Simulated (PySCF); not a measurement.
**ICl: changing the method**

Starting from one script, swap the method and compare what comes out for ICl.

The runs use PySCF 2.14.0; method and basis as typed in the scripts.

4 further runs of the same task are left out: 1 for a known fault of the program, 3 that didn't finish.

## Step 1: The system as given

ICl: 2 atoms, charge 0, spin multiplicity 1.

Bond lengths: I1–Cl2 2.280 Å.

## Step 2: Base script

input.py

```python
from pyscf import gto, scf

mol = gto.M(
    atom='I 0 0 0; Cl 0 0 2.28',
    basis='x2c-svpall',
    charge=0,
    spin=0,
    verbose=4,
)
mf = scf.RHF(mol)
mf = mf.sfx2c1e()
mf.kernel()
mf.stability(internal=True, external=True)
mf.dip_moment()
print('orbital energies (hartree):', mf.mo_energy[..., max(0, mol.nelec[1]-3):mol.nelec[0]+3].round(4))
```

The run is started by

```
OMP_NUM_THREADS=1 python input.py
```

The program printed (excerpt; [...] marks lines left out):

```text
[lines on the frontier levels of each cycle are left out]
PySCF version 2.14.0

[INPUT] verbose = 4
[INPUT] num. atoms = 2
[INPUT] num. electrons = 70
[INPUT] charge = 0
[INPUT] spin (= nelec alpha-beta = 2S) = 0
[INPUT] symmetry False subgroup None
[INPUT] Mole.unit = angstrom
[INPUT] Symbol           X                Y                Z      unit          X                Y                Z       unit  Magmom
[INPUT]  1 I      0.000000000000   0.000000000000   0.000000000000 AA    0.000000000000   0.000000000000   0.000000000000 Bohr   0.0
[INPUT]  2 Cl     0.000000000000   0.000000000000   2.280000000000 AA    0.000000000000   0.000000000000   4.308575564008 Bohr   0.0

nuclear repulsion = 209.117836420579
number of shells = 6
number of NR pGTOs = 141
number of NR cGTOs = 54
basis = x2c-svpall
ecp = {}

******** <class 'pyscf.x2c.sfx2c1e.sfX2C1eRHF'> ********
method = sfX2C1eRHF
initial guess = minao
damping factor = 0
level_shift factor = 0
DIIS = <class 'pyscf.scf.diis.CDIIS'>
diis_start_cycle = 1
diis_space = 8
diis_damp = 0
SCF conv_tol = 1e-09
SCF conv_tol_grad = None
SCF max_cycles = 50
direct_scf = True
direct_scf_tol = 1e-13

******** <class 'pyscf.x2c.sfx2c1e.SpinFreeX2CHelper'> ********
approx = 1e
xuncontract = 1
Set gradient conv threshold to 3.16228e-05
Initial guess from minao.
init E= -7572.79980272005
cycle= 1 E= -7572.79627895986  delta_E= 0.00352  |g|= 0.18  |ddm|= 1.83
cycle= 2 E= -7572.80602821165  delta_E= -0.00975  |g|= 0.0622  |ddm|= 0.295
cycle= 3 E= -7572.80712488313  delta_E= -0.0011  |g|= 0.0113  |ddm|= 0.0813
cycle= 4 E= -7572.80719932546  delta_E= -7.44e-05  |g|= 0.00226  |ddm|= 0.0229
cycle= 5 E= -7572.80720286165  delta_E= -3.54e-06  |g|= 0.000874  |ddm|= 0.00486
cycle= 6 E= -7572.80720323746  delta_E= -3.76e-07  |g|= 0.000199  |ddm|= 0.00185
cycle= 7 E= -7572.80720327807  delta_E= -4.06e-08  |g|= 6.91e-05  |ddm|= 0.000668
cycle= 8 E= -7572.80720328169  delta_E= -3.62e-09  |g|= 9.1e-06  |ddm|= 0.000229
cycle= 9 E= -7572.80720328175  delta_E= -5.46e-11  |g|= 9.79e-07  |ddm|= 3.1e-05
Extra cycle  E= -7572.80720328175  delta_E= -9.09e-12  |g|= 2.88e-07  |ddm|= 2.01e-06
converged SCF energy = -7572.80720328175
rhf_internal: lowest eigs of H = [0.54881735 0.5488329  1.01765251]
<class 'pyscf.x2c.sfx2c1e.sfX2C1eRHF'> wavefunction is stable in the internal stability analysis
rhf_real2complex: lowest eigs of H = [0.10932922 0.10933768 0.22415881]
<class 'pyscf.x2c.sfx2c1e.sfX2C1eRHF'> wavefunction is stable in the real -> complex stability analysis
rhf_external: lowest eigs of H = [0.05628401 0.05628516 0.09445434]
<class 'pyscf.x2c.sfx2c1e.sfX2C1eRHF'> wavefunction is stable in the RHF/RKS -> UHF/UKS stability analysis
Dipole moment(X, Y, Z, Debye): -0.00000, -0.00000, -1.44130
orbital energies (hartree): [-0.5104 -0.3813 -0.3813  0.0206  0.3616  0.4804]
```

It took 1.7 s on 1 thread of Arm Neoverse V2, shared host; peak memory 0.14 GiB.

In short: E(SCF) = -7572.807203 Eh, 9 cycles, μ = 1.44 D, internal stable; real -> complex stable; RHF/RKS -> UHF/UKS stable.

The bond length is a typed value, not an optimised one.

## Step 3: MP2

Variant 1 changes step after the SCF: stability → mp2; frozen orbitals: none → 23.

Changes to input.py since step 2:

```diff
@@ -1,2 +1,2 @@
-from pyscf import gto, scf
+from pyscf import gto, scf, mp
 
@@ -12,3 +12,3 @@
 mf.kernel()
-mf.stability(internal=True, external=True)
+mp.MP2(mf, frozen=23).kernel()
 mf.dip_moment()
```

The run is started by

```
OMP_NUM_THREADS=1 python input.py
```

The program printed (excerpt; [...] marks lines left out):

```text
[lines on the frontier levels of each cycle are left out]
[... 40 set-up lines left out, the same as in an earlier log ...]
init E= -7572.79980272005
cycle= 1 E= -7572.79627895986  delta_E= 0.00352  |g|= 0.18  |ddm|= 1.83
cycle= 2 E= -7572.80602821165  delta_E= -0.00975  |g|= 0.0622  |ddm|= 0.295
cycle= 3 E= -7572.80712488313  delta_E= -0.0011  |g|= 0.0113  |ddm|= 0.0813
cycle= 4 E= -7572.80719932546  delta_E= -7.44e-05  |g|= 0.00226  |ddm|= 0.0229
cycle= 5 E= -7572.80720286165  delta_E= -3.54e-06  |g|= 0.000874  |ddm|= 0.00486
cycle= 6 E= -7572.80720323746  delta_E= -3.76e-07  |g|= 0.000199  |ddm|= 0.00185
cycle= 7 E= -7572.80720327807  delta_E= -4.06e-08  |g|= 6.91e-05  |ddm|= 0.000668
cycle= 8 E= -7572.80720328169  delta_E= -3.62e-09  |g|= 9.1e-06  |ddm|= 0.000229
cycle= 9 E= -7572.80720328175  delta_E= -5.46e-11  |g|= 9.79e-07  |ddm|= 3.1e-05
Extra cycle  E= -7572.80720328175  delta_E= -9.09e-12  |g|= 2.88e-07  |ddm|= 2.01e-06
converged SCF energy = -7572.80720328175

******** <class 'pyscf.mp.mp2.RMP2'> ********
nocc = 12, nmo = 31
frozen orbitals 23
E(RMP2) = -7573.0493250656  E_corr = -0.242121783843621
E(SCS-RMP2) = -7573.03928925866  E_corr = -0.232085976902189
E_corr(same-spin) = -0.0674540350501794
E_corr(oppo-spin) = -0.174667748793441
Dipole moment(X, Y, Z, Debye): -0.00000, -0.00000, -1.44130
orbital energies (hartree): [-0.5104 -0.3813 -0.3813  0.0206  0.3616  0.4804]
```

Wall time 1.4 s (1 thread of Arm Neoverse V2, shared host); peak memory 0.14 GiB.

This run: E(SCF) = -7572.807203 Eh (no change), 9 cycles, E(MP2) − E(SCF) = -0.24212 Eh, μ = 1.44 D (of the SCF density).

## Step 4: Slater, (RKS)

Variant 2 changes functional: none (Hartree–Fock) → slater,; SCF type: RHF → RKS; step after the SCF: stability → analyze.

input.py

```python
from pyscf import gto, dft

mol = gto.M(
    atom='I 0 0 0; Cl 0 0 2.28',
    basis='x2c-svpall',
    charge=0,
    spin=0,
    verbose=4,
)
mf = dft.RKS(mol, xc='slater,')
mf = mf.sfx2c1e()
mf.kernel()
mf.analyze()
print('orbital energies (hartree):', mf.mo_energy[..., max(0, mol.nelec[1]-3):mol.nelec[0]+3].round(4))
```

The run is started by

```
OMP_NUM_THREADS=1 python input.py
```

The program printed:

```text
[... 20 set-up lines left out, the same as in an earlier log ...]
******** <class 'pyscf.x2c.sfx2c1e.sfX2C1eRKS'> ********
method = sfX2C1eRKS
[... 12 set-up lines left out, the same as in an earlier log ...]
XC library pyscf.dft.libxc version 7.0.0
    S. Lehtola, C. Steigemann, M. J.T. Oliveira, and M. A.L. Marques.,  SoftwareX 7, 1–5 (2018)
XC functionals = slater,
    P. A. M. Dirac.,  Math. Proc. Cambridge Philos. Soc. 26, 376 (1930)
    F. Bloch.,  Z. Phys. 57, 545 (1929)
radial grids:
    Treutler-Ahlrichs [JCP 102, 346 (1995); DOI:10.1063/1.469408] (M4) radial grids
[... 1 set-up line left out, the same as in an earlier log ...]
becke partition: Becke, JCP 88, 2547 (1988); DOI:10.1063/1.454033
pruning grids: <function nwchem_prune>
grids dens level: 3
symmetrized grids: False
atomic radii adjust function: <function treutler_atomic_radii_adjust>
small_rho_cutoff = 0
[... 6 set-up lines left out, the same as in an earlier log ...]
tot grids = 40840
init E= -7562.02903285051
  HOMO = -0.212864458701694  LUMO = -0.106250956453491  gap/eV = 2.90110
cycle= 1 E= -7561.97114269558  delta_E= 0.0579  |g|= 0.134  |ddm|= 1.95
  HOMO = -0.178554443806167  LUMO = -0.098974494452172  gap/eV = 2.16548
cycle= 2 E= -7561.96184878239  delta_E= 0.00929  |g|= 0.213  |ddm|= 0.463
  HOMO = -0.183291112387466  LUMO = -0.103444637730659  gap/eV = 2.17273
cycle= 3 E= -7561.97681609253  delta_E= -0.015  |g|= 0.0412  |ddm|= 0.354
  HOMO = -0.186593591367409  LUMO = -0.104589474696851  gap/eV = 2.23145
cycle= 4 E= -7561.97738031851  delta_E= -0.000564  |g|= 0.0109  |ddm|= 0.0845
  HOMO = -0.186618926503934  LUMO = -0.104482753838846  gap/eV = 2.23504
cycle= 5 E= -7561.97741823539  delta_E= -3.79e-05  |g|= 0.00231  |ddm|= 0.0164
  HOMO = -0.186341511456581  LUMO = -0.104184086317345  gap/eV = 2.23562
cycle= 6 E= -7561.9774197669  delta_E= -1.53e-06  |g|= 0.00012  |ddm|= 0.00429
  HOMO = -0.186355604140161  LUMO = -0.104205574055609  gap/eV = 2.23542
cycle= 7 E= -7561.97741977107  delta_E= -4.17e-09  |g|= 3.64e-06  |ddm|= 0.0002
  HOMO = -0.186355035306463  LUMO = -0.104204930088771  gap/eV = 2.23542
cycle= 8 E= -7561.97741977107  delta_E=    0  |g|= 1.52e-06  |ddm|= 9.27e-06
  HOMO = -0.186355131301583  LUMO = -0.104205040588305  gap/eV = 2.23542
Extra cycle  E= -7561.97741977108  delta_E= -6.37e-12  |g|= 2e-06  |ddm|= 5.51e-06
converged SCF energy = -7561.97741977108
**** SCF Summaries ****
Total Energy =                       -7561.977419771076711
Nuclear Repulsion Energy =             209.117836420578982
One-electron Energy =               -10802.271179613368076
Two-electron Energy =                 3031.175923421712469
Two-electron Coulomb Energy =         3228.208763454180826
DFT Exchange-Correlation Energy =     -197.032840032468300
HOMO-LUMO gap [eV] =                     2.235417829977028
**** MO energy ****
MO #1   energy= -1208.08931703512  occ= 2
MO #2   energy= -186.651561810158  occ= 2
MO #3   energy= -167.821784487808  occ= 2
MO #4   energy= -167.818612454786  occ= 2
MO #5   energy= -167.818612454776  occ= 2
MO #6   energy= -100.533557680069  occ= 2
MO #7   energy= -37.6491405189169  occ= 2
MO #8   energy= -31.528526894013   occ= 2
MO #9   energy= -31.5199178507263  occ= 2
MO #10  energy= -31.5199178507075  occ= 2
MO #11  energy= -22.2382914770994  occ= 2
MO #12  energy= -22.2362851139713  occ= 2
MO #13  energy= -22.2362851139711  occ= 2
MO #14  energy= -22.2305755695311  occ= 2
MO #15  energy= -22.2305749865294  occ= 2
MO #16  energy= -9.14727303140601  occ= 2
MO #17  energy= -6.95661250379505  occ= 2
MO #18  energy= -6.9407959644373   occ= 2
MO #19  energy= -6.94079596443454  occ= 2
MO #20  energy= -6.57823982351967  occ= 2
MO #21  energy= -4.66269584003682  occ= 2
MO #22  energy= -4.63920046956891  occ= 2
MO #23  energy= -4.63920046956005  occ= 2
MO #24  energy= -1.82548305808009  occ= 2
MO #25  energy= -1.81780042939707  occ= 2
MO #26  energy= -1.81780042939062  occ= 2
MO #27  energy= -1.79813726892937  occ= 2
MO #28  energy= -1.79813611207491  occ= 2
MO #29  energy= -0.74178433914571  occ= 2
MO #30  energy= -0.586400175290055 occ= 2
MO #31  energy= -0.345227972595378 occ= 2
MO #32  energy= -0.275403499317285 occ= 2
MO #33  energy= -0.275403499297523 occ= 2
MO #34  energy= -0.186355131318966 occ= 2
MO #35  energy= -0.186355131301583 occ= 2
MO #36  energy= -0.104205040588305 occ= 0
MO #37  energy= 0.21034470755521   occ= 0
MO #38  energy= 0.311948546759396  occ= 0
MO #39  energy= 0.311948546769689  occ= 0
MO #40  energy= 0.348848608331209  occ= 0
MO #41  energy= 0.34884933656936   occ= 0
MO #42  energy= 0.3605422588862    occ= 0
MO #43  energy= 0.486042144138623  occ= 0
MO #44  energy= 0.499194658566212  occ= 0
MO #45  energy= 0.499194658585501  occ= 0
MO #46  energy= 0.623110325638898  occ= 0
MO #47  energy= 0.762433702898352  occ= 0
MO #48  energy= 0.762433774265628  occ= 0
MO #49  energy= 0.768203495143201  occ= 0
MO #50  energy= 0.768203495156585  occ= 0
MO #51  energy= 0.812713782480363  occ= 0
MO #52  energy= 0.91697346867732   occ= 0
MO #53  energy= 0.916973468705199  occ= 0
MO #54  energy= 1.21633299323427   occ= 0
 ** Mulliken pop on meta-lowdin orthogonal AOs  **
 ** Mulliken pop  **
pop of  0 I 1s            2.00000
pop of  0 I 2s            2.00000
pop of  0 I 3s            1.99999
pop of  0 I 4s            2.00000
pop of  0 I 5s            1.94920
pop of  0 I 6s            0.00523
pop of  0 I 2px           2.00000
pop of  0 I 2py           2.00000
pop of  0 I 2pz           2.00000
pop of  0 I 3px           1.99999
pop of  0 I 3py           1.99999
pop of  0 I 3pz           1.99998
pop of  0 I 4px           1.99999
pop of  0 I 4py           1.99999
pop of  0 I 4pz           1.99997
pop of  0 I 5px           1.99726
pop of  0 I 5py           1.99726
pop of  0 I 5pz           0.86358
pop of  0 I 6px           0.00023
pop of  0 I 6py           0.00023
pop of  0 I 6pz           0.00710
pop of  0 I 3dxy          2.00000
pop of  0 I 3dyz          1.99999
pop of  0 I 3dz^2         1.99998
pop of  0 I 3dxz          1.99999
pop of  0 I 3dx2-y2       2.00000
pop of  0 I 4dxy          1.99995
pop of  0 I 4dyz          1.99991
pop of  0 I 4dz^2         1.99981
pop of  0 I 4dxz          1.99991
pop of  0 I 4dx2-y2       1.99995
pop of  0 I 5dxy          0.00005
pop of  0 I 5dyz          0.00787
pop of  0 I 5dz^2         0.00675
pop of  0 I 5dxz          0.00787
pop of  0 I 5dx2-y2       0.00005
pop of  1 Cl 1s           2.00000
pop of  1 Cl 2s           1.99975
pop of  1 Cl 3s           1.93895
pop of  1 Cl 4s           0.00148
pop of  1 Cl 2px          1.99988
pop of  1 Cl 2py          1.99988
pop of  1 Cl 2pz          1.99980
pop of  1 Cl 3px          1.99138
pop of  1 Cl 3py          1.99138
pop of  1 Cl 3pz          1.21967
pop of  1 Cl 4px          0.00021
pop of  1 Cl 4py          0.00021
pop of  1 Cl 4pz          0.00165
pop of  1 Cl 3dxy         0.00000
pop of  1 Cl 3dyz         0.00329
pop of  1 Cl 3dz^2        0.00709
pop of  1 Cl 3dxz         0.00329
pop of  1 Cl 3dx2-y2      0.00000
 ** Mulliken atomic charges  **
charge of    0I =      0.15790
charge of    1Cl =     -0.15790
Dipole moment(X, Y, Z, Debye): -0.00000, -0.00000, -0.93054
orbital energies (hartree): [-0.2754 -0.1864 -0.1864 -0.1042  0.2103  0.3119]
```

Run time: 2.3 s. Hardware: 1 thread of Arm Neoverse V2, shared host.

The functional (slater,) was meant as a poor choice, so the numbers below may not describe ICl as the base run means it. Result: E(SCF) = -7561.977420 Eh, 8 cycles, μ = 0.93 D.

## Step 5: Bp86 (RKS)

Variant 3 changes functional: none (Hartree–Fock) → bp86; SCF type: RHF → RKS; step after the SCF: stability → analyze.

input.py

```python
from pyscf import gto, dft

mol = gto.M(
    atom='I 0 0 0; Cl 0 0 2.28',
    basis='x2c-svpall',
    charge=0,
    spin=0,
    verbose=4,
)
mf = dft.RKS(mol, xc='bp86')
mf = mf.sfx2c1e()
mf.kernel()
mf.analyze()
print('orbital energies (hartree):', mf.mo_energy[..., max(0, mol.nelec[1]-3):mol.nelec[0]+3].round(4))
```

The run is started by

```
OMP_NUM_THREADS=1 python input.py
```

The program printed:

```text
[... 36 set-up lines left out, the same as in an earlier log ...]
XC functionals = bp86
    A. D. Becke.,  Phys. Rev. A 38, 3098 (1988)
    J. P. Perdew.,  Phys. Rev. B 33, 8822 (1986)
[... 16 set-up lines left out, the same as in an earlier log ...]
init E= -7577.33689890523
  HOMO = -0.268454871310855  LUMO = -0.163323176556031  gap/eV = 2.86078
cycle= 1 E= -7577.28219967406  delta_E= 0.0547  |g|= 0.167  |ddm|= 2.01
  HOMO = -0.222532744212363  LUMO = -0.138631886919415  gap/eV = 2.28306
cycle= 2 E= -7577.26680994704  delta_E= 0.0154  |g|= 0.268  |ddm|=  0.6
  HOMO = -0.231231669746418  LUMO = -0.147621559124  gap/eV = 2.27515
cycle= 3 E= -7577.2905439036  delta_E= -0.0237  |g|= 0.0496  |ddm|= 0.44
  HOMO = -0.236669058297119  LUMO = -0.15131015460685  gap/eV = 2.32273
cycle= 4 E= -7577.29139694434  delta_E= -0.000853  |g|= 0.0079  |ddm|= 0.105
  HOMO = -0.236525022439797  LUMO = -0.150933442053913  gap/eV = 2.32907
cycle= 5 E= -7577.29141714486  delta_E= -2.02e-05  |g|= 0.00241  |ddm|= 0.014
  HOMO = -0.236323411207988  LUMO = -0.150709782223445  gap/eV = 2.32967
cycle= 6 E= -7577.29141878455  delta_E= -1.64e-06  |g|= 0.000116  |ddm|= 0.00372
  HOMO = -0.236333612768218  LUMO = -0.150730183157441  gap/eV = 2.32939
cycle= 7 E= -7577.29141878849  delta_E= -3.94e-09  |g|= 1.55e-05  |ddm|= 0.000156
  HOMO = -0.236333368832322  LUMO = -0.150729654403239  gap/eV = 2.32940
cycle= 8 E= -7577.29141878858  delta_E= -8.64e-11  |g|= 2.24e-06  |ddm|= 2.75e-05
  HOMO = -0.236333286218608  LUMO = -0.150729517765514  gap/eV = 2.32940
Extra cycle  E= -7577.29141878857  delta_E= 5.46e-12  |g|= 3.47e-06  |ddm|= 8.85e-06
converged SCF energy = -7577.29141878857
**** SCF Summaries ****
Total Energy =                       -7577.291418788570809
Nuclear Repulsion Energy =             209.117836420578982
One-electron Energy =               -10804.101791223798500
Two-electron Energy =                 3017.692536014648795
Two-electron Coulomb Energy =         3230.124545407758887
DFT Exchange-Correlation Energy =     -212.432009393110263
HOMO-LUMO gap [eV] =                     2.329397188143835
**** MO energy ****
MO #1   energy= -1209.97063533376  occ= 2
MO #2   energy= -187.004336184256  occ= 2
MO #3   energy= -168.046742763624  occ= 2
MO #4   energy= -168.043641418023  occ= 2
MO #5   energy= -168.043641418013  occ= 2
MO #6   energy= -101.062936948151  occ= 2
MO #7   energy= -37.8108495983591  occ= 2
MO #8   energy= -31.6512016691306  occ= 2
MO #9   energy= -31.6423280079911  occ= 2
MO #10  energy= -31.6423280079722  occ= 2
MO #11  energy= -22.3330896534804  occ= 2
MO #12  energy= -22.3310443245797  occ= 2
MO #13  energy= -22.3310443245795  occ= 2
MO #14  energy= -22.325154855636   occ= 2
MO #15  energy= -22.3251542172636  occ= 2
MO #16  energy= -9.26721244198258  occ= 2
MO #17  energy= -7.04024866424683  occ= 2
MO #18  energy= -7.02501962245937  occ= 2
MO #19  energy= -7.0250196224566   occ= 2
MO #20  energy= -6.67050683841021  occ= 2
MO #21  energy= -4.74610304268064  occ= 2
MO #22  energy= -4.72191078898575  occ= 2
MO #23  energy= -4.72191078897703  occ= 2
MO #24  energy= -1.89499536682299  occ= 2
MO #25  energy= -1.88728764716812  occ= 2
MO #26  energy= -1.88728764716174  occ= 2
MO #27  energy= -1.86715600037804  occ= 2
MO #28  energy= -1.86715495573891  occ= 2
MO #29  energy= -0.79489571649269  occ= 2
MO #30  energy= -0.637274709692194 occ= 2
MO #31  energy= -0.393505858596148 occ= 2
MO #32  energy= -0.32473530513557  occ= 2
MO #33  energy= -0.324735305115559 occ= 2
MO #34  energy= -0.236333286235771 occ= 2
MO #35  energy= -0.236333286218608 occ= 2
MO #36  energy= -0.150729517765514 occ= 0
MO #37  energy= 0.173036831678299  occ= 0
MO #38  energy= 0.263812886845575  occ= 0
MO #39  energy= 0.263812886855868  occ= 0
MO #40  energy= 0.298183557595614  occ= 0
MO #41  energy= 0.29818393103469   occ= 0
MO #42  energy= 0.317259849943822  occ= 0
MO #43  energy= 0.445739039207221  occ= 0
MO #44  energy= 0.459276195870312  occ= 0
MO #45  energy= 0.459276195889336  occ= 0
MO #46  energy= 0.581209031357684  occ= 0
MO #47  energy= 0.70623914014452   occ= 0
MO #48  energy= 0.706239143574429  occ= 0
MO #49  energy= 0.718090407646451  occ= 0
MO #50  energy= 0.718090407660027  occ= 0
MO #51  energy= 0.769679939340618  occ= 0
MO #52  energy= 0.873905422164892  occ= 0
MO #53  energy= 0.873905422192969  occ= 0
MO #54  energy= 1.17363035098158   occ= 0
 ** Mulliken pop on meta-lowdin orthogonal AOs  **
 ** Mulliken pop  **
pop of  0 I 1s            2.00000
pop of  0 I 2s            2.00000
pop of  0 I 3s            2.00000
pop of  0 I 4s            2.00000
pop of  0 I 5s            1.94967
pop of  0 I 6s            0.00567
pop of  0 I 2px           2.00000
pop of  0 I 2py           2.00000
pop of  0 I 2pz           2.00000
pop of  0 I 3px           1.99999
pop of  0 I 3py           1.99999
pop of  0 I 3pz           1.99999
pop of  0 I 4px           2.00000
pop of  0 I 4py           2.00000
pop of  0 I 4pz           1.99999
pop of  0 I 5px           1.99686
pop of  0 I 5py           1.99686
pop of  0 I 5pz           0.84717
pop of  0 I 6px           0.00073
pop of  0 I 6py           0.00073
pop of  0 I 6pz           0.00807
pop of  0 I 3dxy          2.00000
pop of  0 I 3dyz          2.00000
pop of  0 I 3dz^2         1.99999
pop of  0 I 3dxz          2.00000
pop of  0 I 3dx2-y2       2.00000
pop of  0 I 4dxy          1.99999
pop of  0 I 4dyz          1.99997
pop of  0 I 4dz^2         1.99987
pop of  0 I 4dxz          1.99997
pop of  0 I 4dx2-y2       1.99999
pop of  0 I 5dxy          0.00001
pop of  0 I 5dyz          0.00711
pop of  0 I 5dz^2         0.00653
pop of  0 I 5dxz          0.00711
pop of  0 I 5dx2-y2       0.00001
pop of  1 Cl 1s           2.00000
pop of  1 Cl 2s           1.99986
pop of  1 Cl 3s           1.94047
pop of  1 Cl 4s           0.00128
pop of  1 Cl 2px          1.99994
pop of  1 Cl 2py          1.99994
pop of  1 Cl 2pz          1.99988
pop of  1 Cl 3px          1.99199
pop of  1 Cl 3py          1.99199
pop of  1 Cl 3pz          1.23264
pop of  1 Cl 4px          0.00021
pop of  1 Cl 4py          0.00021
pop of  1 Cl 4pz          0.00182
pop of  1 Cl 3dxy         0.00000
pop of  1 Cl 3dyz         0.00320
pop of  1 Cl 3dz^2        0.00710
pop of  1 Cl 3dxz         0.00320
pop of  1 Cl 3dx2-y2      0.00000
 ** Mulliken atomic charges  **
charge of    0I =      0.17373
charge of    1Cl =     -0.17373
Dipole moment(X, Y, Z, Debye): -0.00000, -0.00000, -1.08591
orbital energies (hartree): [-0.3247 -0.2363 -0.2363 -0.1507  0.173   0.2638]
```

It took 3 s on 1 thread of Arm Neoverse V2, shared host; peak memory 0.22 GiB.

Result: E(SCF) = -7577.291419 Eh, 8 cycles, μ = 1.09 D.

## Step 6: All runs together

| run | E(SCF) (hartree) | from base (eV) | cycles | gap (eV) | SCF dipole (D) | after the SCF |
| --- | --- | --- | --- | --- | --- | --- |
| base | -7572.807203 | 0 | 9 | 10.94 | 1.44 | stable |
| MP2 | -7572.807203 | 0.0000 | 9 | 10.94 | 1.44 | MP2 correlation -6.588 eV, core frozen |
| slater, (RKS) (poor choice) | -7561.977420 | not comparable | 8 | 2.24 | 0.93 | n/a |
| bp86 (RKS) | -7577.291419 | not comparable | 8 | 2.33 | 1.09 | n/a |

Wall time on 1 thread of Arm Neoverse V2, shared host, start-up included: base 1.7 s; MP2 1.4 s; slater, (RKS) (poor choice) 2.3 s; bp86 (RKS) 3 s.

Total energies of different functionals can't be compared with each other; differences within one functional can. Rows marked «poor choice» come from settings spoiled on purpose.
